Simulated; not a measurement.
# HgSe: stress in a strained cell

Aim: deform HgSe (zz strain of +1 %) and compute stress, forces and field gradients with LAPW, PAW and all-electron datasets made for the crystal.

Program: an electronic-structure code. Level of theory: DFT PBEsol, scalar-relativistic. These are calculated values, not measurements.

## Step 1: The structure to begin with

Symmetry: F-43m, No. 216, cubic system. Conventional cell: a = 6.072 Å, b = 6.072 Å, c = 6.072 Å, α = 90.00°, β = 90.00°, γ = 90.00°. Around Hg (site symmetry -43m) lie 4 Se at 2.63 Å. Se (site symmetry -43m) has 4 Hg at 2.63 Å as nearest neighbours.

Structure file:

```
CELL_PARAMETERS angstrom
0.00000 3.03600 3.03600
3.03600 0.00000 3.03600
3.03600 3.03600 0.00000
ATOMIC_POSITIONS crystal
Hg 0.00000 0.00000 0.00000
Se 0.75000 0.75000 0.75000
```

Atoms are numbered in the order of the input: Hg1, Se2.

## Step 2: After the deformation

Space group F-43m before, I-4m2 after.

## Step 3: Full-potential LAPW

The input, input.yaml:

```yaml
crystal:
  lattice:
    - [0.0, 3.036, 3.06636]
    - [3.036, 0.0, 3.06636]
    - [3.036, 3.036, 0.0]
  atoms:
    - { symbol: Hg, position: [0.0, 0.0, 0.0] }
    - { symbol: Se, position: [0.75, 0.75, 0.75] }
kpoints:
  mp_grid: { grid: [9, 9, 9] }
  band_path:
    path:
      - [0.0, 0.0, 0.0]
      - [0.5, 0.0, 0.5]
      - [0.75, 0.25, 0.5]
      - [0.5, 0.5, 0.5]
      - [0.0, 0.0, 0.0]
      - [0.5, 0.5, 0.0]
      - [0.6274629938, 0.6274629938, 0.2549259876]
      - [0.3725370062, 0.3725370062, 0.7450740124]
      - [0.0, 0.0, 0.0]
    npoints: 5
scf:
  occupations: { method: fermi_dirac, width: 0.02 }
hamiltonian:
  xc: pbesol
  pseudopotentials: { kind: all_electron, lapw: { basis_error: 0.00025 } }
output:
  forces: true
  stress: true
  eigenvalues: true
```

Run with:

```sh
dft run input.yaml --threads 1 --pin off --max-ram 3072MiB --backend cpu --events-out ev --progress --plain --runs-dir out
```

The log of the run, cut to the lines that bear on the results:

```text
LAPW: plane waves up to 9.179 Å⁻¹, error target 2.5e-4 eV per atom; small_component_spin mean_spin; Se in spheres of 1.267 Å, 24 of its electrons in bands, Dirac shells []; Hg in spheres of 1.371 Å, 44 of its electrons in bands, Dirac shells []
[...]
Pseudopotentials: kind: all_electron
Pseudopotential: Hg, LAPW, valence charge 44, Koelling and Harmon's equation, gaussian nucleus
Pseudopotential: Se, LAPW, valence charge 24, Koelling and Harmon's equation, gaussian nucleus
Functional definition: PBEsol
[...]
Crystal: 2 atoms, lattice volume = 56.527 Å³
Basis set: ecut = 320.993188268966 eV, 725 PW (Γ), exchange–correlation at level 2
Bands: 41, of which v1, the nominal top of the filled ones, is band 34 counted from 1 (33 counted from 0)
Symmetry: 8 space group operations
Space group: I-4m2 (ITA 119), of the structure as read, at distance tolerance 3.8e-5 Å
k-points: 75 of 729 (time reversal used)
[...]
SCF iter   1: F=—  HF=-599765.955564 eV  |F-HF|=—  |Δ(HF+E_count)|=         —  Δρ=2.51e-2  dr2=6.87e-1  ethr=1.01e-3  ⟨swp⟩=2.1  Hψ=18985  notcnv=0
[...]
the basis was enlarged: its passes take 309.7 KiB over the memory plan, 1 of 1 planned eigensolver slots
[...]
SCF iter   7: F=-599765.646814 eV  HF=-599765.646814 eV  |F-HF|=2.39e-8  |Δ(HF+E_count)|=   1.49e-7  Δρ=5.41e-6  dr2=9.48e-9  ethr=5.45e-10  ⟨swp⟩=3.0  Hψ=9230  notcnv=0
[...]
NSCF: frozen V_eff on 41 k-points
SCF converged after 7 iterations
Free energy (F): -599765.646814 eV
[...]
E sigma→0 (E₀):  -599765.646763 eV
Entropy (-TS):   -0.000102 eV (-0.051 meV/atom)
Fermi energy:    10.219521 eV
[...]
--- Forces (eV/Å), atoms counted from 1 ---
  atom   1  Hg    -0.00000000    -0.00000000     0.00000000
  atom   2  Se     0.00000000     0.00000000     0.00000000
[...]
--- Stress (GPa, compression-positive) ---
        1.142582      -0.000000      -0.000000
       -0.000000       1.142582      -0.000000
       -0.000000      -0.000000       1.008731
  P = ⅓ Tr σ = 1.0980 GPa (10.980 kbar)
--- Band table (eV; the first three rows and the last of 75) ---
[...]
```

Run time: 48 s. Hardware: 1 thread of Intel Xeon 6975P-C (Granite Rapids), shared host; peak memory 0.56 GiB.

This run gives: pressure 1.10 GPa; no gap.

## Step 4: Frozen-core PAW

The input, input.yaml:

```yaml
crystal:
  lattice:
    - [0.0, 3.036, 3.06636]
    - [3.036, 0.0, 3.06636]
    - [3.036, 3.036, 0.0]
  atoms:
    - { symbol: Hg, position: [0.0, 0.0, 0.0] }
    - { symbol: Se, position: [0.75, 0.75, 0.75] }
kpoints:
  mp_grid: { grid: [9, 9, 9] }
scf:
  occupations: { method: fermi_dirac, width: 0.02 }
hamiltonian:
  xc: pbesol
  pseudopotentials: { kind: paw }
output:
  forces: true
  stress: true
  eigenvalues: true
  efg: { contact_densities: true }
```

Run with:

```sh
dft run input.yaml --threads 1 --pin off --max-ram 3072MiB --backend cpu --events-out ev --progress --plain --runs-dir out
```

The log of the run, cut to the lines that bear on the results:

```text
Hg: output.efg is read without spin–orbit coupling, which moves field gradients at and beside such atoms by some per cent and up to a factor of two; PAW files take it under magnetization.noncollinear and magnetization.spin_orbit
[...]
Pseudopotentials: kind: paw
Pseudopotential: Hg, paw, valence charge 20, recommended cutoff 420 eV (normal)
Pseudopotential: Se, paw, valence charge 16, recommended cutoff 420 eV (normal)
[... 1 set-up line as earlier in the session ...]
[...]
Crystal: 2 atoms, lattice volume = 56.527 Å³
Basis set: ecut = 420 eV, 1091 PW (Γ), exchange–correlation on 60×60×60 points (8 copies of the dense FFT grid, shifted against one another)
Bands: 22, of which v1, the nominal top of the filled ones, is band 18 counted from 1 (17 counted from 0)
[... 2 set-up lines as earlier in the session ...]
[...]
Free energy (F): -19092.625664 eV
[...]
E sigma→0 (E₀):  -19092.625613 eV
Entropy (-TS):   -0.000102 eV (-0.051 meV/atom)
Fermi energy:    8.656753 eV
[...]
--- Forces (eV/Å), atoms counted from 1 ---
  atom   1  Hg     0.00000000    -0.00000000     0.00000000
  atom   2  Se    -0.00000000     0.00000000    -0.00000000
[...]
--- Stress (GPa, compression-positive) ---
        1.130603      -0.000000      -0.000000
       -0.000000       1.130603      -0.000000
       -0.000000      -0.000000       0.996452
  P = ⅓ Tr σ = 1.0859 GPa (10.859 kbar)
--- PAW observables at the nuclei: V_zz in 10²¹ V/m², potentials from the cell's mean, atoms counted from 1 ---
  atom   1  Hg V_zz =    -0.592715   η = 0.0000   by run symmetry: allowed
            electrostatic potential = -16788.545816 V   contact ρ = 14111497.262679 e/Å³
  atom   2  Se V_zz =    +0.307923   η = 0.0000   by run symmetry: allowed
            electrostatic potential = -4710.920655 V   contact ρ = 262401.815155 e/Å³
--- Band table (eV; the first three rows and the last of 75) ---
[... band rows left out ...]
[...]
```

Run time: 5.9 s. Hardware: 1 thread of Intel Xeon 6975P-C (Granite Rapids), shared host; peak memory 0.51 GiB.

In short: pressure 1.09 GPa; no gap; Vzz Hg1 -0.59 (η = 0.00), Se2 0.31 (η = 0.00) (10²¹ V/m²).

## Step 5: All-electron PAW on datasets made for the crystal

Changes to input.yaml since step 4:

```diff
@@ -14,3 +14,3 @@
   xc: pbesol
-  pseudopotentials: { kind: paw }
+  pseudopotentials: { kind: all_electron, datasets: crystal }
 output:
```

Run with:

```sh
dft run input.yaml --threads 1 --pin off --max-ram 3072MiB --backend cpu --events-out ev --progress --plain --runs-dir out
```

The log of the run, cut to the lines that bear on the results:

```text
[...]
Hg: output.efg is read without spin–orbit coupling, which moves field gradients at and beside such atoms by some per cent and up to a factor of two; PAW files take it under magnetization.noncollinear and magnetization.spin_orbit
[...]
[... 1 set-up line as earlier in the session ...]
Pseudopotential: Hg, paw, valence charge 20, recommended cutoff 240 eV (normal), Koelling and Harmon's equation, gaussian nucleus
Pseudopotential: Se, paw, valence charge 16, recommended cutoff 240 eV (normal), Koelling and Harmon's equation, gaussian nucleus
[... 1 set-up line as earlier in the session ...]
[...]
Crystal: 2 atoms, lattice volume = 56.527 Å³
Basis set: ecut = 240 eV, 515 PW (Γ), exchange–correlation on 48×48×48 points (8 copies of the dense FFT grid, shifted against one another)
Bands: 13, of which v1, the nominal top of the filled ones, is band 9 counted from 1 (8 counted from 0)
[... 1 set-up line as earlier in the session ...]
[...]
  atom   1  Hg    -0.00000000    -0.00000000     0.00000000
  atom   2  Se    -0.00000000     0.00000000    -0.00000000
[...]
--- Stress (GPa, compression-positive) ---
        1.142765       0.000000      -0.000000
       -0.000000       1.142765      -0.000000
       -0.000000      -0.000000       1.008840
  P = ⅓ Tr σ = 1.0981 GPa (10.981 kbar)
  It holds what live shells' own plane waves past their cutoff add
--- PAW observables at the nuclei: V_zz in 10²¹ V/m², potentials from the cell's mean, atoms counted from 1 ---
  atom   1  Hg V_zz =    -0.594302   η = 0.0000   by run symmetry: allowed
            electrostatic potential = -16785.384818 V   contact ρ = 14102525.000273 e/Å³
  atom   2  Se V_zz =    +0.322390   η = 0.0000   by run symmetry: allowed
            electrostatic potential = -4709.275680 V   contact ρ = 262469.796974 e/Å³
--- Band table (eV; the first three rows and the last of 75) ---
  k-point 0: bands = ["-3.2528", "3.0593", "3.0644", "3.0644", "3.8007", "3.8105", "9.1683", "10.1806", "10.2139", "10.2139", "15.6387"]
[...]
```

It took 9.1 s on 1 thread of Intel Xeon 6975P-C (Granite Rapids), shared host; peak memory 0.64 GiB.

Read from it: pressure 1.10 GPa; no gap; Vzz Hg1 -0.59 (η = 0.00), Se2 0.32 (η = 0.00) (10²¹ V/m²).

## Step 6: Stress and forces compared

Stress (GPa, compression positive):

| method | xx | yy | zz | yz | xz | xy |
| --- | --- | --- | --- | --- | --- | --- |
| LAPW | 1.14 | 1.14 | 1.01 | 0.00 | 0.00 | 0.00 |
| PAW | 1.13 | 1.13 | 1.00 | 0.00 | 0.00 | 0.00 |
| crystal datasets | 1.14 | 1.14 | 1.01 | 0.00 | 0.00 | 0.00 |

| method | pressure (GPa) | Vzz Hg1 (10²¹ V/m²) | Vzz Se2 (10²¹ V/m²) | SCF cycles, all passes |
| --- | --- | --- | --- | --- |
| LAPW | 1.10 | – | – | 7 |
| PAW | 1.09 | -0.59 | 0.31 | 6 |
| crystal datasets | 1.10 | -0.59 | 0.32 | 8 |

## Step 7: Results

```
                                 quantity                                           value
                                 pressure  LAPW 1.10, PAW 1.09, crystal datasets 1.10 GPa
largest shear or deviatoric stress (LAPW)                                        0.09 GPa
```

The largest part of the stress beyond the pressure is 0.09 GPa in size, in the zz component; the atoms are carried along and not relaxed. No run of the undeformed cell stands beside it, so the pressure holds what the given cell had before the change. PAW: stress within 0.01 GPa of LAPW. Crystal datasets: stress within 0.01 GPa of LAPW. Spin-orbit coupling is left out, though the cell holds Hg; in elements this heavy it can shift bands and gaps by tenths of an eV.
